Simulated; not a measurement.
# Al₂O₃: a line through a two-coordinate scan, part 2 of 2

Aim: follow the energy of Al2O3 (P-6m2, No. 187; 5 atoms in the cell) along one coordinate, shift of Al1 along [0 0 1], with the other held at c/a of the conventional cell at fixed volume = 2.312.

DFT LDA+D3(BJ), scalar-relativistic, plane waves, PAW.

## 7. Point (0.000 Å, 2.312)

The input, input.yaml:

```yaml
crystal:
  lattice:
    - [2.8804678675, 0.0, 0.0]
    - [-1.4402339337, 2.494558348, 0.0]
    - [0.0, 0.0, 6.659065616]
  atoms:
    - { symbol: Al, position: [0.0, 0.0, 0.1965910739] }
    - { symbol: Al, position: [0.0, 0.0, 0.8034089261] }
    - { symbol: O, position: [0.3333333333, 0.6666666667, 0.2931479054] }
    - { symbol: O, position: [0.6666666667, 0.3333333333, 0.0] }
    - { symbol: O, position: [0.3333333333, 0.6666666667, 0.7068520946] }
basis:
  ecutwfc: 520.0
kpoints:
  mp_grid: { grid: [9, 9, 4] }
hamiltonian:
  xc: lda
  dispersion: d3bj
scf:
  occupations: { method: gaussian, width: 0.05 }
output:
  forces: true
  stress: true
  eigenvalues: true
```

Run with:

```
$ dft run input.yaml --threads 1 --pin off --max-ram 2048MiB --backend cpu --events-out ev --progress --plain --runs-dir out
```

The program printed, cut to the lines that bear on the results:

```text
[...]
SCF converged after 7 iterations
Free energy (F): -2699.493774 eV
[...]
E sigma→0 (E₀):  -2699.493774 eV
Fermi energy:    8.270295 eV
[...]
--- Forces (eV/Å), atoms counted from 1 ---
  atom   1  Al     0.00000000    -0.00000000     0.96101058
  atom   2  Al     0.00000000    -0.00000000    -0.96101058
  atom   3  O     -0.00000000     0.00000000    -0.01782912
  atom   4  O      0.00000000    -0.00000000     0.00000000
  atom   5  O     -0.00000000     0.00000000     0.01782912
[...]
--- Stress (GPa, compression-positive) ---
      -11.077170      -0.000000       0.000000
        0.000000     -11.077170      -0.000000
        0.000000      -0.000000      11.151604
  P = ⅓ Tr σ = -3.6676 GPa (-36.676 kbar)
--- Band table (eV; the first three rows and the last of 36) ---
  k-point 0: bands = ["-13.3775", "-11.6585", "-10.6029", "0.8179", "3.0264", "3.7656", "3.7656", "4.4312", "4.4312", "4.7945", "4.7945", "6.1740", "10.2852", "13.0598", "14.6584", "18.5497"]
[...]
```

Wall time 4 s (1 thread of Intel Xeon Platinum 8259CL at 2.50GHz (Skylake/Cascade Lake), shared host); peak memory 0.39 GiB.

On the map this point reads 28 meV/atom.

## 8. The run at (0.037 Å, 2.312)

Changes to input.yaml since step 7:

```diff
@@ -6,4 +6,4 @@
   atoms:
-    - { symbol: Al, position: [0.0, 0.0, 0.1965910739] }
-    - { symbol: Al, position: [0.0, 0.0, 0.8034089261] }
+    - { symbol: Al, position: [0.0, 0.0, 0.201994963] }
+    - { symbol: Al, position: [0.0, 0.0, 0.798005037] }
     - { symbol: O, position: [0.3333333333, 0.6666666667, 0.2931479054] }
```

Run with:

```
$ dft run input.yaml --threads 1 --pin off --max-ram 2048MiB --backend cpu --events-out ev --progress --plain --runs-dir out
```

The program printed, cut to the lines that bear on the results:

```text
Warning: the engine holds no damping parameters fitted to this dispersion correction and functional, so the run takes those fitted to pbe (hamiltonian.dispersion, under Limitations)
Warning: RAYON_NUM_THREADS=1 ignored (pool sized by the plan → 1); use --threads N
[...]
Pseudopotentials: kind: paw
Pseudopotential: Al, paw, valence charge 3, recommended cutoff 420 eV (normal), Al.paw
Pseudopotential: O, paw, valence charge 6, recommended cutoff 420 eV (normal), O.paw
Functional definition: SPW92
[...]
Crystal: 5 atoms, lattice volume = 47.849 Å³
Basis set: ecut = 520 eV, 1321 PW (Γ)
Bands: 17, of which v1, the nominal top of the filled ones, is band 12 counted from 1 (11 counted from 0)
Symmetry: 12 space group operations
Space group: P-6m2 (ITA 187), of the structure as read, at distance tolerance 3.6e-5 Å
k-points: 36 of 324 (time reversal used)
[...]
SCF iter   1: F=—  HF=-2699.541315 eV  |F-HF|=—  |Δ(HF+E_count)|=         —  Δρ=1.42e-2  dr2=8.21e-2  ethr=1.77e-3  ⟨swp⟩=6.1  Hψ=3698  notcnv=0
[...]
SCF iter   7: F=-2699.516828 eV  HF=-2699.516828 eV  |F-HF|=2.29e-8  |Δ(HF+E_count)|=  1.42e-10  Δρ=1.08e-5  dr2=3.19e-8  ethr=4.17e-10  ⟨swp⟩=6.1  Hψ=2815  notcnv=0
[...]
SCF converged after 7 iterations
Free energy (F): -2699.516828 eV
[...]
E sigma→0 (E₀):  -2699.516828 eV
Fermi energy:    8.395441 eV
[...]
--- Forces (eV/Å), atoms counted from 1 ---
  atom   1  Al     0.00000000    -0.00000000    -0.30726618
  atom   2  Al     0.00000000    -0.00000000     0.30726618
  atom   3  O     -0.00000000     0.00000000     0.54677934
  atom   4  O      0.00000000    -0.00000000     0.00000000
  atom   5  O     -0.00000000     0.00000000    -0.54677934
[...]
--- Stress (GPa, compression-positive) ---
       -8.625148      -0.000000       0.000000
        0.000000      -8.625148      -0.000000
        0.000000      -0.000000       7.978360
  P = ⅓ Tr σ = -3.0906 GPa (-30.906 kbar)
--- Band table (eV; the first three rows and the last of 36) ---
  k-point 0: bands = ["-13.1315", "-11.8093", "-10.4887", "1.0612", "2.8939", "3.8538", "3.8538", "4.2078", "4.2078", "5.0516", "5.0516", "6.1844", "10.5206", "13.1311", "14.5979", "18.3944"]
[...]
```

Run time: 3.7 s. Hardware: 1 thread of Intel Xeon Platinum 8259CL at 2.50GHz (Skylake/Cascade Lake), shared host; peak memory 0.39 GiB.

Energy on the map's scale: 23 meV/atom.

## 9. Grid point (0.075 Å, 2.312)

Changes to input.yaml since step 8:

```diff
@@ -6,4 +6,4 @@
   atoms:
-    - { symbol: Al, position: [0.0, 0.0, 0.201994963] }
-    - { symbol: Al, position: [0.0, 0.0, 0.798005037] }
+    - { symbol: Al, position: [0.0, 0.0, 0.207398852] }
+    - { symbol: Al, position: [0.0, 0.0, 0.792601148] }
     - { symbol: O, position: [0.3333333333, 0.6666666667, 0.2931479054] }
```

Run with:

```
$ dft run input.yaml --threads 1 --pin off --max-ram 2048MiB --backend cpu --events-out ev --progress --plain --runs-dir out
```

The program printed, cut to the lines that bear on the results:

```text
[...]
SCF converged after 7 iterations
Free energy (F): -2699.451383 eV
[...]
E sigma→0 (E₀):  -2699.451383 eV
Fermi energy:    8.480935 eV
[...]
--- Forces (eV/Å), atoms counted from 1 ---
  atom   1  Al     0.00000000    -0.00000000    -1.49859308
  atom   2  Al     0.00000000    -0.00000000     1.49859308
  atom   3  O     -0.00000000     0.00000000     1.09930585
  atom   4  O      0.00000000    -0.00000000     0.00000000
  atom   5  O     -0.00000000     0.00000000    -1.09930585
[...]
--- Stress (GPa, compression-positive) ---
       -5.788557       0.000000       0.000000
        0.000000      -5.788557      -0.000000
        0.000000      -0.000000       4.809380
  P = ⅓ Tr σ = -2.2559 GPa (-22.559 kbar)
--- Band table (eV; the first three rows and the last of 36) ---
  k-point 0: bands = ["-12.9821", "-11.9645", "-10.2870", "1.2838", "2.7484", "3.7455", "3.7455", "3.9815", "3.9815", "5.4944", "5.4944", "6.2095", "10.6581", "13.2701", "14.5315", "18.2420"]
[...]
```

Run time: 3.6 s. Hardware: 1 thread of Intel Xeon Platinum 8259CL at 2.50GHz (Skylake/Cascade Lake), shared host; peak memory 0.38 GiB.

On the map this point reads 36 meV/atom.

## 10. The run at (0.113 Å, 2.312)

Changes to input.yaml since step 9:

```diff
@@ -6,4 +6,4 @@
   atoms:
-    - { symbol: Al, position: [0.0, 0.0, 0.207398852] }
-    - { symbol: Al, position: [0.0, 0.0, 0.792601148] }
+    - { symbol: Al, position: [0.0, 0.0, 0.2128027411] }
+    - { symbol: Al, position: [0.0, 0.0, 0.7871972589] }
     - { symbol: O, position: [0.3333333333, 0.6666666667, 0.2931479054] }
@@ -24 +24,5 @@
   eigenvalues: true
+  write_density: true
+  write_potential: true
+  elf: true
+  volumetric_format: npy
```

Run with:

```
$ dft run input.yaml --threads 1 --pin off --max-ram 2048MiB --backend cpu --events-out ev --progress --plain --runs-dir out
```

The program printed, cut to the lines that bear on the results:

```text
[...]
SCF converged after 7 iterations
Free energy (F): -2699.302935 eV
[...]
E sigma→0 (E₀):  -2699.302935 eV
Fermi energy:    8.528938 eV
[...]
--- Forces (eV/Å), atoms counted from 1 ---
  atom   1  Al     0.00000000    -0.00000000    -2.61401557
  atom   2  Al     0.00000000    -0.00000000     2.61401557
  atom   3  O      0.00000000     0.00000000     1.63391054
  atom   4  O      0.00000000    -0.00000000     0.00000000
  atom   5  O     -0.00000000     0.00000000    -1.63391054
[...]
--- Stress (GPa, compression-positive) ---
       -2.601835       0.000000       0.000000
        0.000000      -2.601835      -0.000000
        0.000000      -0.000000       1.622654
  P = ⅓ Tr σ = -1.1937 GPa (-11.937 kbar)
--- Band table (eV; the first three rows and the last of 36) ---
  k-point 0: bands = ["-12.9247", "-12.1235", "-10.0045", "1.4815", "2.5914", "3.5671", "3.5671", "3.7534", "3.7534", "5.9955", "5.9955", "6.2523", "10.6932", "13.4771", "14.4594", "18.0948", "20.5403"]
[...]
```

It took 4.8 s on 1 thread of Intel Xeon Platinum 8259CL at 2.50GHz (Skylake/Cascade Lake), shared host; peak memory 0.39 GiB.

Density in a lattice plane of the grid's cell (edges 2.88 and 6.66 Å, at 0.667 of the third edge), which holds O.

Ten even steps from ' ' (0.02 e/Å³) to '@' (7.21 e/Å³):
```
                    
                    
                    
    ..::::..        
  ..==####--..      
  ::**@@@@==..      
  ..--**++::        
      ....          
                    
                    
                    
      ....          
  ..--**++::        
  ::**@@@@==..      
  ..==####--..      
    ..::::..        
                    
                    
                    
                    
```
Columns run along the first of these edges and rows up along the second, over one cell in 10 and 20 even steps from the bottom left corner. Atoms in the plane (fractional): O at (0.33, 0.29), O at (0.33, 0.71).

ELF in the same plane.

Values, 12 rows by 6 columns:
```
0.36 0.07 0.05 0.07 0.36 0.66
0.18 0.51 0.67 0.51 0.18 0.17
0.63 0.80 0.52 0.80 0.63 0.09
0.64 0.81 0.55 0.80 0.64 0.11
0.30 0.67 0.78 0.67 0.30 0.05
0.02 0.03 0.03 0.03 0.02 0.01
0.30 0.67 0.78 0.67 0.30 0.05
0.64 0.81 0.55 0.80 0.64 0.11
0.63 0.80 0.52 0.80 0.63 0.09
0.18 0.51 0.67 0.51 0.18 0.17
0.36 0.07 0.05 0.07 0.36 0.66
0.59 0.11 0.02 0.11 0.58 0.78
```
Columns run along the first of these edges and rows up along the second, over one cell in 6 and 12 even steps from the bottom left corner. Atoms in the plane (fractional): O at (0.33, 0.29), O at (0.33, 0.71).

Both are smooth fields of the valence electrons: close to the nuclei they are not physical.

Maxima of ELF outside the ion cores: 0.87 on the O–Al line, 0.7 Å from O; 0.85 in the shell around O, 0.6 Å from O.

On the map this point reads 66 meV/atom.

## 11. Results

This closing draws on all 2 parts.

| shift of Al1 along [0 0 1], its symmetry partners moved as symmetry demands (measured in the relaxed cell) (Å) | step | energy (meV/atom) | slope (meV/atom per Å) | pressure (GPa) | band gap on the k-mesh (eV) | largest force on an atom (eV/Å) |
| --- | --- | --- | --- | --- | --- | --- |
| −0.150 | 3 | 246 | −2641 | −2.72 | 2.52 | 6.9 |
| −0.113 | 4 | 159 | −2019 | −3.52 | 2.94 | 5.3 |
| −0.075 | 5 | 94 | −1435 | −3.92 | 3.35 | 3.7 |
| −0.037 | 6 | 51 | −886 | −3.95 | 3.72 | 2.3 |
| 0.000 | 7 | 28 | −369 | −3.67 | 4.03 | 1.0 |
| 0.037 | 8 | 23 | 118 | −3.09 | 4.25 | 0.5 |
| 0.075 | 9 | 36 | 575 | −2.26 | 4.36 | 1.5 |
| 0.113 | 10 | 66 | 1003 | −1.19 | 4.33 | 2.6 |
| 0.150 | – | 111 | 1402 | 0.07 | 4.13 | 3.7 |

Energies count from the relaxed crystal. Rows without a step come from runs not printed here or follow by symmetry. Slopes come from the forces (and the stress, where the cell changes), not from differences of energies.

In words: The lowest point of the line is at 0.037 Å, 23 meV/atom from the zero. A fit to energies and slopes at the lowest point and its two neighbours puts the minimum at 0.0281 Å, with a curvature of about 13000 meV/atom per Å². The highest point computed, at −0.150 Å, lies 223 meV/atom above the lowest. This is one cut through a surface in two coordinates; the map's lowest point lies off it. With the other coordinates free, the energies away from the reference would be the same or lower.

These are semilocal Kohn-Sham gaps, which aren't the measured quantity. Such gaps usually fall short of the measured ones.
